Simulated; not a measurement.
# CsEu3W: one candidate of a structure search

Where does this trial cell of CsEu3W go when cell and atoms are let free?

Computed with an electronic-structure code (DFT PBE, scalar-relativistic, plane waves, PAW, unless a step's input says otherwise).

**1. The starting structure**

The structure is cubic, space group Pm-3m (No. 221). The conventional cell has a = 5.316 Å, b = 5.316 Å, c = 5.316 Å, α = 90.00°, β = 90.00°, γ = 90.00°. Cs (site symmetry m-3m) has 12 Eu at 3.76 Å as nearest neighbours. Around Eu (site symmetry 4/mmm) lie 2 W at 2.66 Å. W (site symmetry m-3m) has 6 Eu at 2.66 Å as nearest neighbours.

Coordinates:

```
Cs Eu W
1.0
     5.31624    0.00000    0.00000
     0.00000    5.31624    0.00000
     0.00000    0.00000    5.31624
Cs Eu W
1 3 1
Direct
  0.50000 0.50000 0.50000
  0.00000 0.50000 0.00000
  0.00000 0.00000 0.50000
  0.50000 0.00000 0.00000
  0.00000 0.00000 0.00000
```

The cell is invented: species swapped into a database cell of KPdF3 (Pm-3m, No. 221), with Cs on the K sites, W on the Pd sites and Eu on the F sites. Lengths come from tabulated atomic sizes and are only a guess.

**2. The guess as it stands, on a coarse mesh**

Contents of input.yaml:

```yaml
crystal:
  lattice:
    - [5.31623631, 0.0, 0.0]
    - [0.0, 5.31623631, 0.0]
    - [0.0, 0.0, 5.31623631]
  atoms:
    - { symbol: Cs, position: [0.5, 0.5, 0.5] }
    - { symbol: Eu, position: [0.0, 0.5, 0.0], spin: 7.0 }
    - { symbol: Eu, position: [0.0, 0.0, 0.5], spin: 7.0 }
    - { symbol: Eu, position: [0.5, 0.0, 0.0], spin: 7.0 }
    - { symbol: W, position: [0.0, 0.0, 0.0] }
basis:
  ecutwfc: 420
kpoints:
  mp_grid: { grid: [4, 4, 4] }
hamiltonian:
  xc: pbe
scf:
  occupations: { method: gaussian, width: 0.1 }
  lower_state_search: "off"
output:
  forces: true
  stress: true
  eigenvalues: true
  populations: true
magnetization:
  spin_polarized: true
```

Command:

```
$ dft run input.yaml --threads 1 --pin off --max-ram 2048MiB --backend cpu --events-out ev --progress --plain --runs-dir out
```

What it wrote, shortened:

```text
Warning: RAYON_NUM_THREADS=1 ignored (pool sized by the plan → 1); use --threads N
Eu: projections on atomic orbitals take those of the free atom [Kr 4d10] 4f7 5s2 5p6 5d0 6s2, of charge +0.00 (hamiltonian.pseudopotentials.projection_atoms); the dataset's partial waves leave at most 1.0e-3 of an orbital's norm unspanned inside its sphere
[...]
Pseudopotentials: kind: paw
Pseudopotential: Cs, paw, valence charge 9, recommended cutoff 420 eV (normal), Cs.paw
Pseudopotential: Eu, paw, valence charge 17, recommended cutoff 420 eV (normal), Eu.paw
Pseudopotential: W, paw, valence charge 14, recommended cutoff 420 eV (normal), W.paw
Functional definition: PBE
[...]
Crystal: 5 atoms, lattice volume = 150.249 Å³
Basis set: ecut = 420 eV, 2945 PW (Γ), exchange–correlation on 72×72×72 points (8 copies of the dense FFT grid, shifted against one another)
Bands: 57, of which v1, the nominal top of the filled ones, is band 37 counted from 1 (36 counted from 0)
Symmetry: 48 space group operations
Space group: Pm-3m (ITA 221), of the structure as read, at distance tolerance 5.3e-5 Å
Magnetic group: BNS 221.92 (UNI 1594), of the structure as read, at distance tolerance 5.3e-5 Å
k-points: 10 of 64
[...]
Starting moments: Σ|m| = 21 μB on 3 of 5 sites
[...]
SCF converged after 20 iterations
Magnetization: 21.5488 μB (47.7744 up, 26.2256 down)
Absolute magnetization: 22.0801 μB (∫|ρ↑−ρ↓|, with the PAW one-centre terms)
Spin contamination: 0.2430 ħ² per cell (⟨S²⟩ above its minimum at these occupations)
Per-site moments (μB) at R_I (Å): [(0.19231886136011397, 1.550648032391349), (6.587177203308539, 1.0964737389374999), (6.587177203308533, 1.0964737389374999), (6.587177203308537, 1.0964737389374999), (-0.23226064816213784, 1.0964737389374999)]
Free energy (F): -42349.952130 eV
[...]
E sigma→0 (E₀):  -42349.938754 eV
Entropy (-TS):   -0.026752 eV (-5.350 meV/atom)
Fermi energy:    12.609135 eV
[...]
--- Forces (eV/Å), atoms counted from 1 ---
  atom   1  Cs     0.00000000     0.00000000     0.00000000
  atom   2  Eu     0.00000000    -0.00000000     0.00000000
  atom   3  Eu     0.00000000    -0.00000000    -0.00000000
  atom   4  Eu     0.00000000    -0.00000000     0.00000000
  atom   5  W     -0.00000000     0.00000000     0.00000000
[...]
--- Stress (GPa, compression-positive) ---
       11.018548       0.000000      -0.000000
        0.000000      11.018548       0.000000
        0.000000       0.000000      11.018548
  P = ⅓ Tr σ = 11.0185 GPa (110.185 kbar)
--- Band table (eV; the first three rows and the last of 20) ---
[...]
--- Löwdin populations: 5 sites ---
  site symbol       q [e]    m [muB]
     0     Cs      8.1213     0.1340
     1     Eu     17.3443     7.2392
     2     Eu     17.3443     7.2392
     3     Eu     17.3443     7.2392
     4      W     13.6351    -0.4029
  spilling = 0.002846 (of n_electrons = 74.000000)
```

It took 26 s on 1 thread of Arm Neoverse V1, shared host; peak memory 0.51 GiB.

Site by site:

```tsv
atom	moment in the atom's sphere (μB)	Löwdin electrons
Cs1	0.19	8.12
Eu2	6.59	17.34
Eu3	6.59	17.34
Eu4	6.59	17.34
W5	-0.23	13.64
```

The Löwdin counts miss 0.21 of the 74 electrons, which the atomic orbitals do not span, so they are no charges.

From the probe: pressure 11.0 GPa, largest force 0.00 eV/Å, gap on this mesh none (metal). A cheap, loose relaxation comes first.

**3. Coarse relaxation**

input.yaml, as its differences from that of step 2:

```diff
@@ -27 +27,6 @@
   spin_polarized: true
+relax:
+  adjacent_minimum: "off"
+  f_tol: 0.04
+  max_steps: 70
+  cell: { stress_tol: 0.4 }
```

Command:

```
$ dft run input.yaml --threads 1 --pin off --max-ram 2048MiB --backend cpu --events-out ev --progress --plain --runs-dir out
```

What it wrote:

```text
Warning: RAYON_NUM_THREADS=1 ignored (pool sized by the plan → 1); use --threads N
Eu: projections on atomic orbitals take those of the free atom [Kr 4d10] 4f7 5s2 5p6 5d0 6s2, of charge +0.00 (hamiltonian.pseudopotentials.projection_atoms); the dataset's partial waves leave at most 1.0e-3 of an orbital's norm unspanned inside its sphere
Engine: dft, aarch64-unknown-linux-gnu
[... 5 set-up lines as earlier in the session ...]
  parameter kappa = 0.804
  parameter beta = 0.06672455060314922
  exchange = pbe_x(kappa = kappa, mu = beta*pi^2/3)
  correlation = pbe_c(beta = beta)
Crystal: 5 atoms, lattice volume = 150.249 Å³
Basis set: ecut = 420 eV, 2945 PW (Γ), exchange–correlation on 72×72×72 points (8 copies of the dense FFT grid, shifted against one another)
Bands: 57, of which v1, the nominal top of the filled ones, is band 37 counted from 1 (36 counted from 0)
[... 2 set-up lines as earlier in the session ...]
Magnetic group: BNS 221.92 (UNI 1594), of the structure as read, at distance tolerance 5.3e-5 Å
k-points: 10 of 64
Non-local potential: Cs, projectors of the file, l = 0: 3, l = 1: 2, l = 2: 2, l = 3: 2
Non-local potential: Eu, projectors of the file, l = 0: 3, l = 1: 2, l = 2: 2, l = 3: 3
Non-local potential: W, projectors of the file, l = 0: 3, l = 1: 2, l = 2: 2, l = 3: 1
PAW form: soft (Blöchl's): semilocal exchange-correlation on the pseudo side does not see the compensation charge
PAW one-centre angular grid: Cs, 194 points (default); XC on 64 Gauss nodes
PAW one-centre angular grid: Eu, 590 points (default); XC on 64 Gauss nodes
PAW one-centre angular grid: W, 590 points (default); XC on 64 Gauss nodes
Initial density: superposition of atomic densities (chi_scale 0.1, normalization cell, long waves kept (reshape's long-wave potential 0.00 eV rms))
Starting moments: Σ|m| = 21 μB on 3 of 5 sites
Initial wavefunctions: pseudopotential atomic-orbital guess
Functional: x = pbe(κ = 0.804, μ = 0.2195149727645171), c = pbe(β = 0.06672455060314922)
SCF iter   1: F=—  HF=-42344.945175 eV  |F-HF|=—  |Δ(HF+E_count)|=         —  Δρ=2.78e-1 (↑2.78e-1 ↓2.08e-1)  dr2=1.24e1  dr2_m=8.05e1  M=23.210 μB ∫|m|=23.438 μB  β_m=1.00  ethr=3.10e-3  ⟨swp⟩=6.5  Hψ=4123  notcnv=0
preconditioner: auto → Kerker (q_TF=auto, 2.425 Å⁻¹)  [metal: Δε(μ)=0.054 eV  Ē_g=10.194 eV  σ=0.100 eV  W_gap=0.28  n_scr=32 (ndim 8)  ℏωp=23.5 eV  f_vac=0.000  D(μ)=3.93/eV (n_scr^D=26)]
spin=Collinear: Kerker preconditioning applied to the charge; magnetization (m = ρ↑ − ρ↓) channel mixes plain (no charge-response kernel on spin).
SCF iter   2: F=—  HF=-42330.080099 eV  |F-HF|=—  |Δ(HF+E_count)|=    1.49e1  Δρ=2.63e-2 (↑1.73e-2 ↓2.63e-2)  dr2=1.83e0  dr2_m=3.07e-1  M=21.885 μB ∫|m|=22.232 μB  β_m=0.30  ethr=3.10e-3  ⟨swp⟩=3.9  Hψ=3147  notcnv=0  defer=72
SCF iter   3: F=—  HF=-42337.037776 eV  |F-HF|=—  |Δ(HF+E_count)|=    6.96e0  Δρ=4.11e-2 (↑4.11e-2 ↓1.64e-2)  dr2=2.72e0  dr2_m=9.46e-1  M=22.333 μB ∫|m|=22.717 μB  β_m=1.00  ethr=2.47e-3  ⟨swp⟩=2.5  Hψ=2140  notcnv=0  defer=74
SCF iter   4: F=—  HF=-42342.898956 eV  |F-HF|=—  |Δ(HF+E_count)|=    5.86e0  Δρ=6.73e-2 (↑6.73e-2 ↓6.71e-3)  dr2=6.05e0  dr2_m=1.61e0  M=20.767 μB ∫|m|=21.111 μB  β_m=0.30  ethr=2.47e-3  ⟨swp⟩=4.2  Hψ=3476  notcnv=0  defer=79
SCF iter   5: F=—  HF=-42346.388702 eV  |F-HF|=—  |Δ(HF+E_count)|=    3.49e0  Δρ=3.59e-2 (↑3.59e-2 ↓4.30e-3)  dr2=2.04e0  dr2_m=4.08e-1  M=21.996 μB ∫|m|=22.493 μB  β_m=1.00  ethr=2.47e-3  ⟨swp⟩=4.0  Hψ=2848  notcnv=0  defer=76
SCF iter   6: F=—  HF=-42348.294491 eV  |F-HF|=—  |Δ(HF+E_count)|=    1.91e0  Δρ=1.67e-2 (↑1.67e-2 ↓4.76e-3)  dr2=5.67e-1  dr2_m=6.91e-2  M=21.727 μB ∫|m|=22.262 μB  β_m=1.00  ethr=2.47e-3  ⟨swp⟩=3.1  Hψ=1820  notcnv=0  defer=77
SCF iter   7: F=—  HF=-42349.237481 eV  |F-HF|=—  |Δ(HF+E_count)|=   9.43e-1  Δρ=1.32e-2 (↑1.32e-2 ↓1.99e-3)  dr2=1.86e-1  dr2_m=7.35e-2  M=21.333 μB ∫|m|=21.834 μB  β_m=0.30  ethr=7.66e-4  ⟨swp⟩=3.9  Hψ=2332  notcnv=0  defer=87
SCF iter   8: F=—  HF=-42349.588667 eV  |F-HF|=—  |Δ(HF+E_count)|=   3.51e-1  Δρ=1.56e-3 (↑1.56e-3 ↓1.19e-3)  dr2=1.96e-3  dr2_m=2.38e-3  M=21.488 μB ∫|m|=22.010 μB  β_m=1.00  ethr=2.51e-4  ⟨swp⟩=2.4  Hψ=2008  notcnv=0  defer=83
SCF iter   9: F=—  HF=-42349.779377 eV  |F-HF|=—  |Δ(HF+E_count)|=   1.91e-1  Δρ=3.82e-3 (↑3.82e-3 ↓4.73e-4)  dr2=2.02e-2  dr2_m=4.80e-3  M=21.461 μB ∫|m|=21.984 μB  β_m=0.30  ethr=2.65e-6  ⟨swp⟩=2.4  Hψ=2288  notcnv=0  defer=83
SCF iter  10: F=—  HF=-42349.865723 eV  |F-HF|=—  |Δ(HF+E_count)|=   8.63e-2  Δρ=3.44e-3 (↑3.44e-3 ↓5.85e-4)  dr2=1.92e-2  dr2_m=3.39e-3  M=21.550 μB ∫|m|=22.086 μB  β_m=1.00  ethr=2.65e-6  ⟨swp⟩=2.5  Hψ=2109  notcnv=0  defer=83
SCF iter  11: F=—  HF=-42349.912929 eV  |F-HF|=—  |Δ(HF+E_count)|=   4.72e-2  Δρ=1.77e-3 (↑1.77e-3 ↓5.21e-4)  dr2=5.88e-3  dr2_m=7.87e-4  M=21.546 μB ∫|m|=22.081 μB  β_m=1.00  ethr=2.65e-6  ⟨swp⟩=2.1  Hψ=2054  notcnv=0  defer=88
SCF iter  12: F=—  HF=-42349.934011 eV  |F-HF|=—  |Δ(HF+E_count)|=   2.11e-2  Δρ=2.65e-4 (↑2.49e-4 ↓2.65e-4)  dr2=1.12e-4  dr2_m=6.65e-5  M=21.533 μB ∫|m|=22.065 μB  β_m=0.30  ethr=2.65e-6  ⟨swp⟩=2.2  Hψ=2028  notcnv=0  defer=88
Mixer restart at iter 12: flushing history
spin-set hold released at iteration 12 (site moments contracting): the magnetisation degrees of freedom join the quasi-Newton model from the next iteration; the mixer history was flushed
SCF iter  13: F=—  HF=-42349.942905 eV  |F-HF|=—  |Δ(HF+E_count)|=   8.89e-3  Δρ=2.59e-4 (↑2.06e-4 ↓2.59e-4)  dr2=6.12e-5  dr2_m=6.18e-5  M=21.534 μB ∫|m|=22.066 μB  β_m=0.65  ethr=1.51e-7  ⟨swp⟩=2.0  Hψ=1746  notcnv=0  defer=88
SCF iter  14: F=—  HF=-42349.952038 eV  |F-HF|=—  |Δ(HF+E_count)|=   9.13e-3  Δρ=5.67e-4 (↑5.67e-4 ↓1.02e-4)  dr2=2.95e-4  dr2_m=1.50e-4  M=21.532 μB ∫|m|=22.063 μB  β_m=0.82  ethr=8.27e-8  ⟨swp⟩=3.1  Hψ=2577  notcnv=0  defer=88
SCF iter  15: F=—  HF=-42349.952071 eV  |F-HF|=—  |Δ(HF+E_count)|=   3.32e-5  Δρ=5.05e-4 (↑5.05e-4 ↓7.78e-5)  dr2=4.19e-4  dr2_m=7.57e-5  M=21.548 μB ∫|m|=22.080 μB  β_m=0.62  ethr=8.27e-8  ⟨swp⟩=2.0  Hψ=1718  notcnv=0  defer=88
SCF iter  16: F=—  HF=-42349.952028 eV  |F-HF|=—  |Δ(HF+E_count)|=   4.32e-5  Δρ=4.22e-5 (↑4.22e-5 ↓2.51e-5)  dr2=1.14e-6  dr2_m=1.40e-6  M=21.541 μB ∫|m|=22.072 μB  β_m=0.77  ethr=8.27e-8  ⟨swp⟩=2.2  Hψ=1559  notcnv=0  defer=88
SCF iter  17: F=—  HF=-42349.952127 eV  |F-HF|=—  |Δ(HF+E_count)|=   9.88e-5  Δρ=2.58e-5 (↑2.58e-5 ↓1.54e-5)  dr2=2.56e-6  dr2_m=3.53e-7  M=21.544 μB ∫|m|=22.075 μB  β_m=0.77  ethr=1.55e-9  ⟨swp⟩=2.2  Hψ=1795  notcnv=0  defer=88
SCF iter  18: F=—  HF=-42349.952128 eV  |F-HF|=—  |Δ(HF+E_count)|=   1.17e-6  Δρ=3.74e-5 (↑3.74e-5 ↓1.24e-5)  dr2=2.67e-6  dr2_m=5.63e-7  M=21.545 μB ∫|m|=22.076 μB  β_m=0.88  ethr=1.55e-9  ⟨swp⟩=2.0  Hψ=1426  notcnv=0  defer=88
SCF iter  19: F=—  HF=-42349.952130 eV  |F-HF|=—  |Δ(HF+E_count)|=   1.50e-6  Δρ=4.40e-6 (↑4.40e-6 ↓3.35e-6)  dr2=1.65e-7  dr2_m=8.67e-9  M=21.548 μB ∫|m|=22.078 μB  β_m=0.83  ethr=1.55e-9  ⟨swp⟩=2.5  Hψ=1693  notcnv=0  defer=88
SCF iter  20: F=-42349.952130 eV  HF=-42349.952130 eV  |F-HF|=2.71e-8  |Δ(HF+E_count)|=   1.09e-7  Δρ=4.28e-6 (↑4.28e-6 ↓1.48e-6)  dr2=4.51e-8  dr2_m=4.77e-9  M=21.549 μB ∫|m|=22.078 μB  ethr=1.35e-10  ⟨swp⟩=15.2  Hψ=6039  notcnv=0
SCF 1 converged in 20 iterations: F = -42349.952130 eV  dr2 = 4.51e-8
relax step   1: F+E_penalty+E_count = -42349.95212964 eV  Δ(F+E_penalty+E_count) = +0.000e0 eV  max|allowed force component| = 2.225e-29 eV/Å  Δτ_max = 0.0000 Å  P = +11.019 GPa  Ω = 150.249 Å³  (20 SCF iters, dr2 threshold 1.00e-7 eV, accepted)
[... 23 lines left out ...]
relax step   2: F+E_penalty+E_count = -42351.00394657 eV  Δ(F+E_penalty+E_count) = -1.052e0 eV  max|allowed force component| = 2.819e-29 eV/Å  Δτ_max = 0.0000 Å  P = +4.305 GPa  Ω = 173.312 Å³  energy of the carried Pulay correction = -5.998e-3 eV  (10 SCF iters, dr2 threshold 5.00e-7 eV, accepted)
[... 21 lines left out ...]
relax step   3: F+E_penalty+E_count = -42351.30438561 eV  Δ(F+E_penalty+E_count) = -3.004e-1 eV  max|allowed force component| = 1.920e-30 eV/Å  Δτ_max = 0.0000 Å  P = +1.048 GPa  Ω = 192.171 Å³  energy of the carried Pulay correction = -9.994e-3 eV  (12 SCF iters, dr2 threshold 5.00e-7 eV, accepted)
[... 16 lines left out ...]
relax step   4: F+E_penalty+E_count = -42351.32752686 eV  Δ(F+E_penalty+E_count) = -2.314e-2 eV  max|allowed force component| = 5.285e-30 eV/Å  Δτ_max = 0.0000 Å  P = +0.094 GPa  Ω = 199.140 Å³  energy of the carried Pulay correction = -1.131e-2 eV  (10 SCF iters, dr2 threshold 5.00e-7 eV, accepted)
[... 13 lines left out ...]
relax step   5: F+E_penalty+E_count = -42351.34317556 eV  Δ(F+E_penalty+E_count) = -1.565e-2 eV  max|allowed force component| = 3.471e-30 eV/Å  Δτ_max = 0.0000 Å  P = +0.235 GPa  Ω = 199.140 Å³  stress off target by 2.35e-1 GPa  SCF on the basis re-selected at this cell (its energy is not comparable with the rows above)  (7 SCF iters)
basis re-selected at this cell: Δ(F+E_penalty+E_count) = -1.565e-2 eV, ΔP = +0.140 GPa vs the last step (what re-selecting the basis moved, of the pressure what is left beyond the Pulay correction that the steps carried, after the strain that the cell walked since its last selection, with what the two solves' SCF thresholds leave and, on support functions, any second-order correction that the steps lacked; it is no measure of the basis error at this ecutwfc). The dense FFT grid was sized anew with the basis: this SCF ran on 40×40×40 points, the steps before it on 36×36×36, so part of this shift can come from that change (see relax.cell in the input reference). This SCF's stress stands 2.35e-1 GPa from its target on what of the cell is left free (relax.cell.stress_tol is 4.00e-1 GPa) and its largest allowed force component is 3.47e-30 eV/Å (relax.f_tol is 4.00e-2 eV/Å): within both
SCF converged after 7 iterations
Magnetization: 21.1504 μB (47.5752 up, 26.4248 down)
Absolute magnetization: 21.8960 μB (∫|ρ↑−ρ↓|, with the PAW one-centre terms)
Spin contamination: 0.2728 ħ² per cell (⟨S²⟩ above its minimum at these occupations)
Per-site moments (μB) at R_I (Å): [(0.12066016652452777, 1.7033150951199099), (6.699585973599251, 1.2044256542566976), (6.699585973599255, 1.2044256542566976), (6.699585973599256, 1.2044256542566976), (-0.3310056772833405, 1.2044256542566976)]
Free energy (F): -42351.343176 eV
Harris-Foulkes:  -42351.343176 eV  (|F-HF|=7.06e-10)
Internal energy: -42351.318467 eV  (E = F + TS)
E sigma→0 (E₀):  -42351.330821 eV
Entropy (-TS):   -0.024708 eV (-4.942 meV/atom)
Fermi energy:    8.887734 eV
--- Per-component energies (eV) ---
  E_band       = -417.281643
  E_kinetic    = 1652.493375
  E_local      = -8984.748343  (includes V_loc(G=0)·N_el)
  E_nonlocal   = 1437.153933
  E_hartree    = 3625.005816
  E_xc         = -973.698769
  E_vxc        = -974.915302  (∫ρ·V_xc dr)
  E_paw        = -32782.885423  (= ΣΔE_a)
  E_vpaw       = -797.275372  (= ΣTr[D̂ρ^β])
  E_aug_tail   = -0.000063  (compensation charges beyond the density's cutoff)
  E_ewald      = -6324.638992
  E_smearing   = -0.024708  (= −TS)
  E_closure    = 0.000000  (closes the sum)
  Σ components = -42351.343176   (vs F -42351.343176, Δ=0.00e0)
--- Forces (eV/Å), atoms counted from 1 ---
  atom   1  Cs     0.00000000    -0.00000000    -0.00000000
  atom   2  Eu    -0.00000000     0.00000000    -0.00000000
  atom   3  Eu     0.00000000     0.00000000    -0.00000000
  atom   4  Eu    -0.00000000    -0.00000000    -0.00000000
  atom   5  W      0.00000000     0.00000000    -0.00000000
  max |Σ_I F_I| component: 3.68e-30 eV/Å
--- Stress (GPa, compression-positive) ---
        0.234556      -0.000000       0.000000
       -0.000000       0.234556       0.000000
        0.000000       0.000000       0.234556
  P = ⅓ Tr σ = 0.2346 GPa (2.346 kbar)
--- Band table (eV; the first three rows and the last of 20) ---
  k-point 0 ↑: bands = ["-64.0283", "-32.3729", "-32.3585", "-32.3585", "-28.3043", "-28.3043", "-28.3043", "-13.8625", "-11.2027", "-11.2027", "-11.2027", "-11.1185", "-11.1185", "-11.1185", "-11.0275", "-11.0275", "-11.0275", "-0.7675", "-0.7675", "-0.7675", "4.6486", "7.3159", "7.3159", "7.3159", "7.5370", "7.5370", "7.5677", "8.3255", "8.3255", "8.4303", "8.4303", "8.4303", "8.4737", "8.4737", "8.4737", "8.4754", "8.4787", "8.4787", "8.4787", "8.5510", "8.5510", "8.5510", "8.5919", "8.5919", "8.6018", "8.6018", "8.6018", "8.6439", "8.6439", "8.6439", "10.6824", "10.6824", "10.6824", "11.0200", "11.0200", "11.0200", "13.5235"]
[... 3 lines left out ...]
--- Relaxed structure (4 steps of the walk, 4 accepted, 1 SCFs on fresh bases) ---
  F+E_penalty+E_count = -42351.34317556 eV   max|allowed force component| = 3.471e-30 eV/Å   (the final SCF, on the basis selected at the relaxed cell)
  cell:  # Å, volume = 199.1398 Å³
    - [5.839639535790049, -1.540743955509789e-33, 0.0]
    - [-1.540743955509789e-33, 5.839639535790049, -9.62964972193618e-34]
    - [-7.703719777548943e-34, -9.62964972193618e-34, 5.839639535790049]
  atoms:
    - { symbol: Cs, position: [0.5, 0.5, 0.5] }
    - { symbol: Eu, position: [1.8868395871956364e-37, 0.5, -9.81156585572305e-37] }
    - { symbol: Eu, position: [-3.5849952166343855e-36, 9.736092272224159e-36, 0.5] }
    - { symbol: Eu, position: [0.5, -1.584945253710978e-36, -2.2642075051869577e-37] }
    - { symbol: W, position: [9.811565855670072e-36, -5.5473083877317115e-36, 5.283150845459115e-37] }
--- Löwdin populations: 5 sites ---
  site symbol       q [e]    m [muB]
     0     Cs      8.4726     0.0712
     1     Eu     17.1777     7.1647
     2     Eu     17.1777     7.1647
     3     Eu     17.1777     7.1647
     4      W     13.8072    -0.4944
  spilling = 0.002530 (of n_electrons = 74.000000)
```

It took 99 s on 1 thread of Arm Neoverse V1, shared host; peak memory 0.59 GiB.

Relaxation path:

```csv
step,energy from step 1 (eV/cell),largest force component (eV/Å),pressure (GPa),volume (Å³)
1,0.0000,0.0000,11.02,150.25
2,-1.0518,0.0000,4.31,173.31
3,-1.3523,0.0000,1.05,192.17
4,-1.3754,0.0000,0.09,199.14
5,-1.3910,0.0000,0.23,199.14
```

Step 1 is the start. Step 5 repeats the geometry before it on a plane-wave basis chosen anew for that cell, so its energy need not be comparable with the rows above.

|  | before | after | change |
| --- | --- | --- | --- |
| a (Å) | 5.316 | 5.840 | +9.8 % |
| b (Å) | 5.316 | 5.840 | +9.8 % |
| c (Å) | 5.316 | 5.840 | +9.8 % |
| volume (Å³/atom) | 30.05 | 39.83 | +32.5 % |
| shortest distance (Å) | 2.658 | 2.920 | +9.8 % |
| space group (0.01 Å) | Pm-3m | Pm-3m | same |

Forces and stress were held to the start's 48 operations: a distortion of lower symmetry was not tested.

By site:

```tsv
atom	moment in the atom's sphere (μB)	Löwdin electrons
Cs1	0.12	8.47
Eu2	6.70	17.18
Eu3	6.70	17.18
Eu4	6.70	17.18
W5	-0.33	13.81
```

The Löwdin counts miss 0.19 of the 74 electrons, which the atomic orbitals do not span, so they are no charges.

(Continued in part 2 of 2.)
